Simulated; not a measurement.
**Molecular dynamics of Cs$_{4}$Sb$_{2}$F$_{9}$**

Input:

```yaml
accuracy: low
crystal:
  lattice:
    - [3.350976, -7.170978, 0.0]
    - [3.350976, 7.170978, 0.0]
    - [0.0, 0.0, 7.231682]
  atoms:
    - { symbol: Cs, position: [0.39483385, 0.83434849, 0.28001788] }
    - { symbol: Cs, position: [0.81415457, 0.25618998, 0.76326833] }
    - { symbol: Cs, position: [0.54705769, 0.38617681, 0.27911179] }
    - { symbol: Cs, position: [0.42762487, 0.58183326, 0.81506187] }
    - { symbol: Sb, position: [1.03356664, 0.14276576, 0.23814357] }
    - { symbol: Sb, position: [0.07580709, 0.91454232, 0.78912854] }
    - { symbol: F, position: [0.14649385, 0.3679652, 0.02577303] }
    - { symbol: F, position: [1.00035808, 0.65645152, 0.9590476] }
    - { symbol: F, position: [0.9728223, 0.69632372, 0.56276759] }
    - { symbol: F, position: [0.75963717, 1.00000041, 0.45010502] }
    - { symbol: F, position: [0.20296467, 0.43622692, 0.4156339] }
    - { symbol: F, position: [0.24498709, 0.07594282, 0.53710431] }
    - { symbol: F, position: [0.33606753, 0.00464484, 0.99621261] }
    - { symbol: F, position: [0.79851219, 0.17323646, 0.17943611] }
    - { symbol: F, position: [0.26801132, 0.82799794, 0.76593748] }
basis:
  ecutwfc: 420.0
kpoints:
  mp_grid: { grid: [2, 2, 2] }
hamiltonian:
  xc: pbesol
scf:
  occupations: { method: fermi_dirac, width: 0.05 }
  lower_state_search: "off"
md:
  timestep: 3.0
  n_steps: 160
  ensemble: nvt_nose_hoover
  temperature: 1920.0
  initial_velocities: maxwell_boltzmann
  seed: 120429
  nose_hoover: { tau: 200.0, chain_length: 3 }
```

Run as:

```bash
$ dft run input.yaml --threads 2 --pin off --max-ram 5120MiB --backend cpu --events-out ev --progress --plain --runs-dir out
```

It goes on from the last frame of an earlier run, with new velocities.

Output, in part (step lines):

```
md step     0: t =     0.00 fs  T =  1920.0 K  F+E_penalty+E_count = -42369.72183385 eV  E_kin = 3.474509 eV  conserved = -42366.24732508 eV  (19 SCF iters)
md step     1: t =     3.00 fs  T =  2050.4 K  F+E_penalty+E_count = -42369.96173983 eV  E_kin = 3.710440 eV  conserved = -42366.25128543 eV  (13 SCF iters)
md step     2: t =     6.00 fs  T =  2175.7 K  F+E_penalty+E_count = -42370.18845447 eV  E_kin = 3.937219 eV  conserved = -42366.25108913 eV  (14 SCF iters)
md step     3: t =     9.00 fs  T =  2283.0 K  F+E_penalty+E_count = -42370.38121590 eV  E_kin = 4.131469 eV  conserved = -42366.24922089 eV  (14 SCF iters)
md step     4: t =    12.00 fs  T =  2377.2 K  F+E_penalty+E_count = -42370.55053463 eV  E_kin = 4.301824 eV  conserved = -42366.24743015 eV  (13 SCF iters)
md step     5: t =    15.00 fs  T =  2466.5 K  F+E_penalty+E_count = -42370.71208197 eV  E_kin = 4.463387 eV  conserved = -42366.24615961 eV  (8 SCF iters)
md step     6: t =    18.00 fs  T =  2557.6 K  F+E_penalty+E_count = -42370.87789955 eV  E_kin = 4.628313 eV  conserved = -42366.24516607 eV  (8 SCF iters)
md step     7: t =    21.00 fs  T =  2655.8 K  F+E_penalty+E_count = -42371.05748913 eV  E_kin = 4.806116 eV  conserved = -42366.24428539 eV  (8 SCF iters)
[... lines left out ...]
md step   159: t =   477.00 fs  T =  1736.0 K  F+E_penalty+E_count = -42371.55273202 eV  E_kin = 3.141479 eV  conserved = -42366.24903672 eV  (7 SCF iters)
md step   160: t =   480.00 fs  T =  1734.3 K  F+E_penalty+E_count = -42371.54837681 eV  E_kin = 3.138369 eV  conserved = -42366.24725990 eV  (11 SCF iters)
```

The steps, from the saved trajectory:

```json
{"time (fs)": "0.0", "T (K)": "1920", "potential energy less start (eV)": "0.000", "conserved less start (meV/atom)": "0.00"}
{"time (fs)": "15.0", "T (K)": "2466", "potential energy less start (eV)": "-0.990", "conserved less start (meV/atom)": "0.08"}
{"time (fs)": "30.0", "T (K)": "3020", "potential energy less start (eV)": "-2.010", "conserved less start (meV/atom)": "0.13"}
{"time (fs)": "45.0", "T (K)": "3255", "potential energy less start (eV)": "-2.501", "conserved less start (meV/atom)": "-0.29"}
{"time (fs)": "60.0", "T (K)": "2569", "potential energy less start (eV)": "-1.347", "conserved less start (meV/atom)": "0.19"}
{"time (fs)": "75.0", "T (K)": "2213", "potential energy less start (eV)": "-0.794", "conserved less start (meV/atom)": "0.35"}
{"time (fs)": "90.0", "T (K)": "2510", "potential energy less start (eV)": "-1.440", "conserved less start (meV/atom)": "0.07"}
{"time (fs)": "105.0", "T (K)": "2682", "potential energy less start (eV)": "-1.890", "conserved less start (meV/atom)": "-0.12"}
{"time (fs)": "120.0", "T (K)": "2314", "potential energy less start (eV)": "-1.368", "conserved less start (meV/atom)": "0.28"}
{"time (fs)": "135.0", "T (K)": "2147", "potential energy less start (eV)": "-1.215", "conserved less start (meV/atom)": "0.08"}
{"time (fs)": "150.0", "T (K)": "1928", "potential energy less start (eV)": "-0.959", "conserved less start (meV/atom)": "-0.03"}
{"time (fs)": "165.0", "T (K)": "1659", "potential energy less start (eV)": "-0.585", "conserved less start (meV/atom)": "0.36"}
{"time (fs)": "180.0", "T (K)": "1907", "potential energy less start (eV)": "-1.160", "conserved less start (meV/atom)": "-0.35"}
{"time (fs)": "195.0", "T (K)": "1786", "potential energy less start (eV)": "-1.045", "conserved less start (meV/atom)": "0.29"}
{"time (fs)": "210.0", "T (K)": "2000", "potential energy less start (eV)": "-1.562", "conserved less start (meV/atom)": "-0.69"}
{"time (fs)": "225.0", "T (K)": "1616", "potential energy less start (eV)": "-0.954", "conserved less start (meV/atom)": "0.09"}
{"time (fs)": "240.0", "T (K)": "1841", "potential energy less start (eV)": "-1.463", "conserved less start (meV/atom)": "-0.56"}
{"time (fs)": "255.0", "T (K)": "1378", "potential energy less start (eV)": "-0.688", "conserved less start (meV/atom)": "0.33"}
{"time (fs)": "270.0", "T (K)": "1956", "potential energy less start (eV)": "-1.809", "conserved less start (meV/atom)": "-0.39"}
{"time (fs)": "285.0", "T (K)": "1911", "potential energy less start (eV)": "-1.804", "conserved less start (meV/atom)": "-0.38"}
{"time (fs)": "300.0", "T (K)": "1856", "potential energy less start (eV)": "-1.762", "conserved less start (meV/atom)": "-0.32"}
{"time (fs)": "315.0", "T (K)": "1998", "potential energy less start (eV)": "-2.082", "conserved less start (meV/atom)": "-0.24"}
{"time (fs)": "330.0", "T (K)": "1661", "potential energy less start (eV)": "-1.526", "conserved less start (meV/atom)": "-0.20"}
{"time (fs)": "345.0", "T (K)": "1649", "potential energy less start (eV)": "-1.546", "conserved less start (meV/atom)": "-0.49"}
{"time (fs)": "360.0", "T (K)": "1621", "potential energy less start (eV)": "-1.526", "conserved less start (meV/atom)": "-0.30"}
{"time (fs)": "375.0", "T (K)": "1543", "potential energy less start (eV)": "-1.404", "conserved less start (meV/atom)": "-0.07"}
{"time (fs)": "390.0", "T (K)": "1794", "potential energy less start (eV)": "-1.876", "conserved less start (meV/atom)": "-0.11"}
{"time (fs)": "405.0", "T (K)": "1990", "potential energy less start (eV)": "-2.251", "conserved less start (meV/atom)": "-0.49"}
{"time (fs)": "420.0", "T (K)": "1920", "potential energy less start (eV)": "-2.140", "conserved less start (meV/atom)": "-0.64"}
{"time (fs)": "435.0", "T (K)": "1747", "potential energy less start (eV)": "-1.828", "conserved less start (meV/atom)": "0.11"}
{"time (fs)": "450.0", "T (K)": "1958", "potential energy less start (eV)": "-2.225", "conserved less start (meV/atom)": "-0.38"}
{"time (fs)": "465.0", "T (K)": "1770", "potential energy less start (eV)": "-1.888", "conserved less start (meV/atom)": "-0.04"}
{"time (fs)": "480.0", "T (K)": "1734", "potential energy less start (eV)": "-1.827", "conserved less start (meV/atom)": "0.00"}
```

The run went to its last step. The conserved energy stayed within 0.76 meV per atom of its start (net change 0.0043 meV per atom), so the integration is sound. A run of 0.48 ps of so small a system gives no equilibrium averages. Limits of this set-up: coarse k mesh, odd electron count without spin, low accuracy level.

Mean squared displacements from the first frame to the last, about the centre of mass: Cs 0.94 Å², Sb 0.61 Å², F 3.69 Å².

Last frame:

```xyz
15
Lattice="3.3510 -7.1710 0.0000 3.3510 7.1710 0.0000 0.0000 0.0000 7.2317" Properties=species:S:1:pos:R:3
Cs 3.605 4.309 1.405
Cs 3.542 -4.512 5.297
Cs 3.876 -1.397 2.619
Cs 3.507 0.736 6.459
Sb 3.560 -6.057 1.990
Sb 3.408 5.218 5.204
F 1.450 1.741 0.637
F 4.570 -1.641 6.128
F 6.670 -3.712 4.542
F 5.589 1.624 0.432
F 1.682 0.632 3.483
F -0.909 0.087 3.671
F 1.869 -0.797 8.521
F 3.261 -4.002 2.091
F 5.554 5.309 5.126
```

Time of the run: 19 min on 2 threads of Arm Neoverse V1 (shared host), peak memory 0.92 GiB.
